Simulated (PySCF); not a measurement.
# HfCl4: fields and orbitals, part 4 of 4

For HfCl4, the scripts below analyse its density (charges, bond critical points, surface potential), localise its valence orbitals, compute its lowest excited states, see where an electron leaves and enters and measure its response to a uniform field.

PySCF 2.14.0; Gaussian basis, gas phase.

### Step 9. Response to an electric field (PBE/def2-svpd)

Contents of input.py:

```python
import numpy as np
from pyscf import gto, scf, dft
from pyscf.scf import atom_ks, atom_hf
from scipy.linalg import block_diag

def solve(mol, dm0=None, hcore=None):
    mf = (dft.UKS if mol.spin else dft.RKS)(mol, xc='pbe')
    mf.grids.level = 3
    mf = mf.density_fit(auxbasis='def2-universal-jkfit')
    mf.conv_tol, mf.max_cycle = 1e-8, 80
    if hcore is not None:
        mf.get_hcore = lambda *args: hcore
    mf.kernel(dm0)
    if not mf.converged:
        mf = mf.newton().run(mf.mo_coeff, mf.mo_occ, max_cycle=30)
    assert mf.converged, 'SCF not converged'
    return mf

mol = gto.M(atom='''
Cl     1.29619    -0.99529    -1.53757
Hf    -0.00014    -0.00001     0.00010
Cl     1.29617     0.99530     1.53739
Cl    -1.29590    -1.53831     0.99463
Cl    -1.29588     1.53834    -0.99486
''', basis='def2-svpd', ecp={'Hf': 'def2-svpd'}, charge=0, spin=0, verbose=4)
field = np.array([0.0, 0.0, 0.008])  # atomic units
mol.set_common_orig(mol.atom_charges() @ mol.atom_coords() / mol.atom_charges().sum())
mf = solve(mol)
out = dict(dm0=mf.make_rdm1(), d0=mf.dip_moment(unit='AU'), e0=mf.e_tot)
for name, sign in (('p', 1), ('m', -1)):
    h = mf.get_hcore() + sign * np.einsum('x,xij->ij', field, mol.intor('int1e_r'))
    mi = solve(mol, mf.make_rdm1(), h)
    out.update({'dm' + name: mi.make_rdm1(), 'd' + name: mi.dip_moment(unit='AU'), 'e' + name: mi.e_tot})
# spherically averaged free atoms, for the promolecule
atom_ks.AtomSphAverageRKS.init_guess_by_vsap = lambda self, mol=None: self.init_guess_by_minao(mol)  # core potentials
atm = atom_ks.get_atm_nrks(mol, xc='pbe')
pro = block_diag(*[(atm[a[0]][2] * atm[a[0]][3]) @ atm[a[0]][2].T for a in mol._atom])
np.savez('result.npz', pro=pro, **out)
```

Run with:

```
OMP_NUM_THREADS=1 python input.py
```

What it wrote:

```text
[ENV] PYSCF_TMPDIR <dir>
[ENV] PYSCF_MAX_MEMORY 1650
[INPUT] verbose = 4
[INPUT] num. atoms = 5
[INPUT] num. electrons = 80
[INPUT] charge = 0
[INPUT] spin (= nelec alpha-beta = 2S) = 0
[INPUT] symmetry False subgroup None
[INPUT] Mole.unit = angstrom
[INPUT] Symbol           X                Y                Z      unit          X                Y                Z       unit  Magmom
[INPUT]  1 Cl     1.296190000000  -0.995290000000  -1.537570000000 AA    2.449444105400  -1.880825514518  -2.905586197348 Bohr   0.0
[INPUT]  2 Hf    -0.000140000000  -0.000010000000   0.000100000000 AA   -0.000264561657  -0.000018897261   0.000188972612 Bohr   0.0
[INPUT]  3 Cl     1.296170000000   0.995300000000   1.537390000000 AA    2.449406310877   1.880844411780   2.905246046645 Bohr   0.0
[INPUT]  4 Cl    -1.295900000000  -1.538310000000   0.994630000000 AA   -2.448896084824  -2.906984594680   1.879578295276 Bohr   0.0
[INPUT]  5 Cl    -1.295880000000   1.538340000000  -0.994860000000 AA   -2.448858290301   2.907041286463  -1.880012932285 Bohr   0.0

nuclear repulsion = 442.860365058305
number of shells = 57
number of NR pGTOs = 240
number of NR cGTOs = 143
basis = def2-svpd
ecp = {'Hf': 'def2-svpd'}

******** <class 'pyscf.df.df_jk.DFRKS'> ********
method = DFRKS
initial guess = minao
damping factor = 0
level_shift factor = 0
DIIS = <class 'pyscf.scf.diis.CDIIS'>
diis_start_cycle = 1
diis_space = 8
diis_damp = 0
SCF conv_tol = 1e-08
SCF conv_tol_grad = None
SCF max_cycles = 80
direct_scf = False
XC library pyscf.dft.libxc version 7.0.0
    S. Lehtola, C. Steigemann, M. J.T. Oliveira, and M. A.L. Marques.,  SoftwareX 7, 1–5 (2018)
XC functionals = pbe
    J. P. Perdew, K. Burke, and M. Ernzerhof.,  Phys. Rev. Lett. 77, 3865 (1996)
    J. P. Perdew, K. Burke, and M. Ernzerhof.,  Phys. Rev. Lett. 78, 1396 (1997)
    J. P. Perdew, K. Burke, and M. Ernzerhof.,  Phys. Rev. Lett. 77, 3865 (1996)
    J. P. Perdew, K. Burke, and M. Ernzerhof.,  Phys. Rev. Lett. 78, 1396 (1997)
radial grids:
    Treutler-Ahlrichs [JCP 102, 346 (1995); DOI:10.1063/1.469408] (M4) radial grids

becke partition: Becke, JCP 88, 2547 (1988); DOI:10.1063/1.454033
pruning grids: <function nwchem_prune at 0x7a6c4386b600>
grids dens level: 3
symmetrized grids: False
atomic radii adjust function: <function treutler_atomic_radii_adjust at 0x7a6c4386bba0>
small_rho_cutoff = 0
Set gradient conv threshold to 0.0001
Initial guess from minao.
tot grids = 99312
init E= -1875.49748124828
  HOMO = -0.497923485892386  LUMO = -0.365442149418469  gap/eV = 3.60500
cycle= 1 E= -1887.1772401159  delta_E= -11.7  |g|= 1.58  |ddm|= 7.65
  HOMO = -0.229216247314805  LUMO = 0.00701829317733857  gap/eV = 6.42827
cycle= 2 E= -1886.04225257939  delta_E= 1.13  |g|= 2.29  |ddm|= 3.73
  HOMO = -0.304587868721858  LUMO = -0.0813943900731635  gap/eV = 6.07340
cycle= 3 E= -1887.83009419153  delta_E= -1.79  |g|= 0.21  |ddm|= 2.45
  HOMO = -0.313225420734772  LUMO = -0.110224216259371  gap/eV = 5.52394
cycle= 4 E= -1887.84048679147  delta_E= -0.0104  |g|= 0.0761  |ddm|= 0.437
  HOMO = -0.312705753915916  LUMO = -0.101216227976969  gap/eV = 5.75492
cycle= 5 E= -1887.84204721421  delta_E= -0.00156  |g|= 0.0151  |ddm|= 0.121
  HOMO = -0.31095858511968  LUMO = -0.100213530280797  gap/eV = 5.73467
cycle= 6 E= -1887.84210506586  delta_E= -5.79e-05  |g|= 0.00107  |ddm|= 0.0214
  HOMO = -0.310975425300799  LUMO = -0.100119161479773  gap/eV = 5.73769
cycle= 7 E= -1887.84210540413  delta_E= -3.38e-07  |g|= 4.84e-05  |ddm|= 0.0013
  HOMO = -0.310972049233269  LUMO = -0.100119975733269  gap/eV = 5.73758
cycle= 8 E= -1887.84210540436  delta_E= -2.3e-10  |g|= 3.87e-05  |ddm|= 0.000102
  HOMO = -0.310972476100613  LUMO = -0.100122341656297  gap/eV = 5.73752
Extra cycle  E= -1887.84210540313  delta_E= 1.23e-09  |g|= 7.27e-05  |ddm|= 0.000145
converged SCF energy = -1887.84210540313
Dipole moment(X, Y, Z, A.U.): -0.00043, -0.00005,  0.00049

******** <class 'pyscf.df.df_jk.DFRKS'> ********
method = DFRKS
initial guess = minao
damping factor = 0
level_shift factor = 0
DIIS = <class 'pyscf.scf.diis.CDIIS'>
diis_start_cycle = 1
diis_space = 8
diis_damp = 0
SCF conv_tol = 1e-08
SCF conv_tol_grad = None
SCF max_cycles = 80
direct_scf = False
XC library pyscf.dft.libxc version 7.0.0
    S. Lehtola, C. Steigemann, M. J.T. Oliveira, and M. A.L. Marques.,  SoftwareX 7, 1–5 (2018)
XC functionals = pbe
    J. P. Perdew, K. Burke, and M. Ernzerhof.,  Phys. Rev. Lett. 77, 3865 (1996)
    J. P. Perdew, K. Burke, and M. Ernzerhof.,  Phys. Rev. Lett. 78, 1396 (1997)
    J. P. Perdew, K. Burke, and M. Ernzerhof.,  Phys. Rev. Lett. 77, 3865 (1996)
    J. P. Perdew, K. Burke, and M. Ernzerhof.,  Phys. Rev. Lett. 78, 1396 (1997)
radial grids:
    Treutler-Ahlrichs [JCP 102, 346 (1995); DOI:10.1063/1.469408] (M4) radial grids

becke partition: Becke, JCP 88, 2547 (1988); DOI:10.1063/1.454033
pruning grids: <function nwchem_prune at 0x7a6c4386b600>
grids dens level: 3
symmetrized grids: False
atomic radii adjust function: <function treutler_atomic_radii_adjust at 0x7a6c4386bba0>
small_rho_cutoff = 0
Overwritten attributes  get_hcore  of <class 'pyscf.df.df_jk.DFRKS'>
Set gradient conv threshold to 0.0001
tot grids = 99312
init E= -1887.84210932016
  HOMO = -0.295910645009926  LUMO = -0.101498089231276  gap/eV = 5.29024
cycle= 1 E= -1887.8409091975  delta_E= 0.0012  |g|= 0.107  |ddm|= 0.245
  HOMO = -0.307161079465184  LUMO = -0.098464354036034  gap/eV = 5.67893
cycle= 2 E= -1887.83279732119  delta_E= 0.00811  |g|= 0.192  |ddm|= 0.363
  HOMO = -0.304610145826668  LUMO = -0.101843652582905  gap/eV = 5.51756
cycle= 3 E= -1887.84501090227  delta_E= -0.0122  |g|= 0.0192  |ddm|= 0.24
  HOMO = -0.304786421347786  LUMO = -0.100158276119525  gap/eV = 5.56822
cycle= 4 E= -1887.84509169877  delta_E= -8.08e-05  |g|= 0.00959  |ddm|= 0.0268
  HOMO = -0.304806482097482  LUMO = -0.100929961446755  gap/eV = 5.54776
cycle= 5 E= -1887.84511862118  delta_E= -2.69e-05  |g|= 0.00196  |ddm|= 0.011
  HOMO = -0.304659668759677  LUMO = -0.100860747465989  gap/eV = 5.54565
cycle= 6 E= -1887.84511987165  delta_E= -1.25e-06  |g|= 0.000406  |ddm|= 0.00289
  HOMO = -0.304664752482886  LUMO = -0.100859997710202  gap/eV = 5.54581
cycle= 7 E= -1887.84511992303  delta_E= -5.14e-08  |g|= 9.43e-05  |ddm|= 0.000475
  HOMO = -0.304667212576502  LUMO = -0.100856763139912  gap/eV = 5.54596
cycle= 8 E= -1887.84511992531  delta_E= -2.28e-09  |g|= 1.82e-05  |ddm|= 0.000109
  HOMO = -0.304671188178638  LUMO = -0.100857102297597  gap/eV = 5.54606
Extra cycle  E= -1887.84511992512  delta_E= 1.86e-10  |g|= 3.04e-05  |ddm|= 6.43e-05
converged SCF energy = -1887.84511992512
Dipole moment(X, Y, Z, A.U.):  0.00120, -0.00001,  0.75315

******** <class 'pyscf.df.df_jk.DFRKS'> ********
method = DFRKS
initial guess = minao
damping factor = 0
level_shift factor = 0
DIIS = <class 'pyscf.scf.diis.CDIIS'>
diis_start_cycle = 1
diis_space = 8
diis_damp = 0
SCF conv_tol = 1e-08
SCF conv_tol_grad = None
SCF max_cycles = 80
direct_scf = False
XC library pyscf.dft.libxc version 7.0.0
    S. Lehtola, C. Steigemann, M. J.T. Oliveira, and M. A.L. Marques.,  SoftwareX 7, 1–5 (2018)
XC functionals = pbe
    J. P. Perdew, K. Burke, and M. Ernzerhof.,  Phys. Rev. Lett. 77, 3865 (1996)
    J. P. Perdew, K. Burke, and M. Ernzerhof.,  Phys. Rev. Lett. 78, 1396 (1997)
    J. P. Perdew, K. Burke, and M. Ernzerhof.,  Phys. Rev. Lett. 77, 3865 (1996)
    J. P. Perdew, K. Burke, and M. Ernzerhof.,  Phys. Rev. Lett. 78, 1396 (1997)
radial grids:
    Treutler-Ahlrichs [JCP 102, 346 (1995); DOI:10.1063/1.469408] (M4) radial grids

becke partition: Becke, JCP 88, 2547 (1988); DOI:10.1063/1.454033
pruning grids: <function nwchem_prune at 0x7a6c4386b600>
grids dens level: 3
symmetrized grids: False
atomic radii adjust function: <function treutler_atomic_radii_adjust at 0x7a6c4386bba0>
small_rho_cutoff = 0
Set gradient conv threshold to 0.0001
tot grids = 99312
init E= -1887.84210148609
  HOMO = -0.295891133497047  LUMO = -0.101495583607046  gap/eV = 5.28977
cycle= 1 E= -1887.84091216552  delta_E= 0.00119  |g|= 0.107  |ddm|= 0.245
  HOMO = -0.307227809963259  LUMO = -0.0984596801656146  gap/eV = 5.68087
cycle= 2 E= -1887.83283466699  delta_E= 0.00808  |g|= 0.191  |ddm|= 0.362
  HOMO = -0.304572079576027  LUMO = -0.101844525656129  gap/eV = 5.51650
cycle= 3 E= -1887.84499794469  delta_E= -0.0122  |g|= 0.0193  |ddm|= 0.24
  HOMO = -0.304749272941025  LUMO = -0.100154131985109  gap/eV = 5.56732
cycle= 4 E= -1887.84507909032  delta_E= -8.11e-05  |g|= 0.00961  |ddm|= 0.0269
  HOMO = -0.304770355974353  LUMO = -0.100926369710129  gap/eV = 5.54688
cycle= 5 E= -1887.84510611591  delta_E= -2.7e-05  |g|= 0.00195  |ddm|= 0.011
  HOMO = -0.30462327586695  LUMO = -0.100857782132539  gap/eV = 5.54474
cycle= 6 E= -1887.84510736127  delta_E= -1.25e-06  |g|= 0.000405  |ddm|= 0.00288
  HOMO = -0.304628340506802  LUMO = -0.100857029870791  gap/eV = 5.54490
cycle= 7 E= -1887.8451074125  delta_E= -5.12e-08  |g|= 9.42e-05  |ddm|= 0.000475
  HOMO = -0.304630794547244  LUMO = -0.100853805047609  gap/eV = 5.54505
cycle= 8 E= -1887.84510741478  delta_E= -2.27e-09  |g|= 1.83e-05  |ddm|= 0.000109
  HOMO = -0.304634776678747  LUMO = -0.100854138668366  gap/eV = 5.54515
Extra cycle  E= -1887.84510741457  delta_E= 2.05e-10  |g|= 3.06e-05  |ddm|= 6.48e-05
converged SCF energy = -1887.84510741457
Dipole moment(X, Y, Z, A.U.):  0.00120, -0.00017, -0.75159
Spherically averaged atomic KS for {'Hf', 'Cl'}

******** <class 'pyscf.scf.atom_ks.AtomSphAverageRKS'> ********
method = AtomSphAverageRKS
initial guess = vsap
damping factor = 0
level_shift factor = 0
diis_start_cycle = 1
diis_space = 12
SCF conv_tol = 1e-09
SCF conv_tol_grad = None
SCF max_cycles = 50
direct_scf = True
direct_scf_tol = 1e-13
XC library pyscf.dft.libxc version 7.0.0
    S. Lehtola, C. Steigemann, M. J.T. Oliveira, and M. A.L. Marques.,  SoftwareX 7, 1–5 (2018)
XC functionals = pbe
    J. P. Perdew, K. Burke, and M. Ernzerhof.,  Phys. Rev. Lett. 77, 3865 (1996)
    J. P. Perdew, K. Burke, and M. Ernzerhof.,  Phys. Rev. Lett. 78, 1396 (1997)
    J. P. Perdew, K. Burke, and M. Ernzerhof.,  Phys. Rev. Lett. 77, 3865 (1996)
    J. P. Perdew, K. Burke, and M. Ernzerhof.,  Phys. Rev. Lett. 78, 1396 (1997)
radial grids:
    Treutler-Ahlrichs [JCP 102, 346 (1995); DOI:10.1063/1.469408] (M4) radial grids

becke partition: Becke, JCP 88, 2547 (1988); DOI:10.1063/1.454033
pruning grids: <function nwchem_prune at 0x7a6c4386b600>
grids dens level: 3
symmetrized grids: False
atomic radii adjust function: <function treutler_atomic_radii_adjust at 0x7a6c4386bba0>
User specified grid scheme (100, 434)
small_rho_cutoff = 0
Set gradient conv threshold to 3.16228e-05
tot grids = 23744
init E= -16.9028614119114
cycle= 1 E= -16.9361434882186  delta_E= -0.0333  |g|=    0  |ddm|= 0.152
cycle= 2 E= -16.9361896719189  delta_E= -4.62e-05  |g|=    0  |ddm|= 0.0195
cycle= 3 E= -16.9361934722006  delta_E= -3.8e-06  |g|=    0  |ddm|= 0.0155
cycle= 4 E= -16.9362024688009  delta_E= -9e-06  |g|=    0  |ddm|= 0.0081
cycle= 5 E= -16.9362024963064  delta_E= -2.75e-08  |g|=    0  |ddm|= 0.00145
cycle= 6 E= -16.9362025689582  delta_E= -7.27e-08  |g|=    0  |ddm|= 0.000719
cycle= 7 E= -16.9362025691112  delta_E= -1.53e-10  |g|=    0  |ddm|= 0.000107
Extra cycle  E= -16.9362025692226  delta_E= -1.11e-10  |g|=    0  |ddm|= 9.2e-05
Atomic HF for atom  Cl  converged. SCF energy = -16.9362025692226

******** <class 'pyscf.scf.atom_ks.AtomSphAverageRKS'> ********
method = AtomSphAverageRKS
initial guess = vsap
damping factor = 0
level_shift factor = 0
diis_start_cycle = 1
diis_space = 12
SCF conv_tol = 1e-09
SCF conv_tol_grad = None
SCF max_cycles = 50
direct_scf = True
direct_scf_tol = 1e-13
XC library pyscf.dft.libxc version 7.0.0
    S. Lehtola, C. Steigemann, M. J.T. Oliveira, and M. A.L. Marques.,  SoftwareX 7, 1–5 (2018)
XC functionals = pbe
    J. P. Perdew, K. Burke, and M. Ernzerhof.,  Phys. Rev. Lett. 77, 3865 (1996)
    J. P. Perdew, K. Burke, and M. Ernzerhof.,  Phys. Rev. Lett. 78, 1396 (1997)
    J. P. Perdew, K. Burke, and M. Ernzerhof.,  Phys. Rev. Lett. 77, 3865 (1996)
    J. P. Perdew, K. Burke, and M. Ernzerhof.,  Phys. Rev. Lett. 78, 1396 (1997)
radial grids:
    Treutler-Ahlrichs [JCP 102, 346 (1995); DOI:10.1063/1.469408] (M4) radial grids

becke partition: Becke, JCP 88, 2547 (1988); DOI:10.1063/1.454033
pruning grids: <function nwchem_prune at 0x7a6c4386b600>
grids dens level: 3
symmetrized grids: False
atomic radii adjust function: <function treutler_atomic_radii_adjust at 0x7a6c4386bba0>
User specified grid scheme (100, 434)
small_rho_cutoff = 0
Set gradient conv threshold to 3.16228e-05
tot grids = 23792
init E= 407.346824910325
cycle= 1 E= 395.118147803379  delta_E= -12.2  |g|=    0  |ddm|= 6.46
cycle= 2 E= 395.110081882531  delta_E= -0.00807  |g|=    0  |ddm|= 3.07
cycle= 3 E= 395.028820583684  delta_E= -0.0813  |g|=    0  |ddm|= 1.27
cycle= 4 E= 395.028742020231  delta_E= -7.86e-05  |g|=    0  |ddm|= 0.187
cycle= 5 E= 395.028466698848  delta_E= -0.000275  |g|=    0  |ddm|= 0.0857
cycle= 6 E= 395.028466334369  delta_E= -3.64e-07  |g|=    0  |ddm|= 0.0109
cycle= 7 E= 395.028465014833  delta_E= -1.32e-06  |g|=    0  |ddm|= 0.00579
cycle= 8 E= 395.028465013553  delta_E= -1.28e-09  |g|=    0  |ddm|= 0.000725
cycle= 9 E= 395.028465008818  delta_E= -4.74e-09  |g|=    0  |ddm|= 0.000313
cycle= 10 E= 395.028465008809  delta_E= -8.87e-12  |g|=    0  |ddm|= 1.09e-05
Extra cycle  E= 395.028465008807  delta_E= -1.48e-12  |g|=    0  |ddm|= 1.26e-05
Atomic HF for atom  Hf  converged. SCF energy = 395.028465008807
```

Wall time 26 s (1 thread of AMD EPYC 9R14 (Zen 4), shared host); peak memory 0.54 GiB.

### Step 10. What the saved matrices give

Change of the density in a field of 0.41 V/Å.

The induced dipole is 1.91 D (along the field); α along this axis, from the fields in both directions, is 94 bohr³ (13.9 Å³).

Electrons gather most on Cl1 (Hirshfeld charge changes by −0.037 e) and leave Cl3 most (+0.038 e); 0.146 electrons are displaced in all.

### Step 11. Summary of results

What follows sums up all 4 parts.

```
                                                  quantity            value
                             dipole moment (PBE0/def2-svp)           0.00 D
                                HOMO, LUMO (PBE0/def2-svp)  -9.77, -1.65 eV
localised occupied orbitals above −45 eV (r2SCAN/def2-svp)               20
           lowest singlet excitation (CAM-B3LYP/def2-svpd)          6.74 eV
            polarisability along the field (PBE/def2-svpd)       94.0 bohr³
```

At PBE0/def2-svp: The highest Hirshfeld charge is on Hf2 (+0.54 e), the lowest on Cl1, Cl3, Cl4 and Cl5 (−0.14 e). All values hold at the given geometry, in the gas phase.
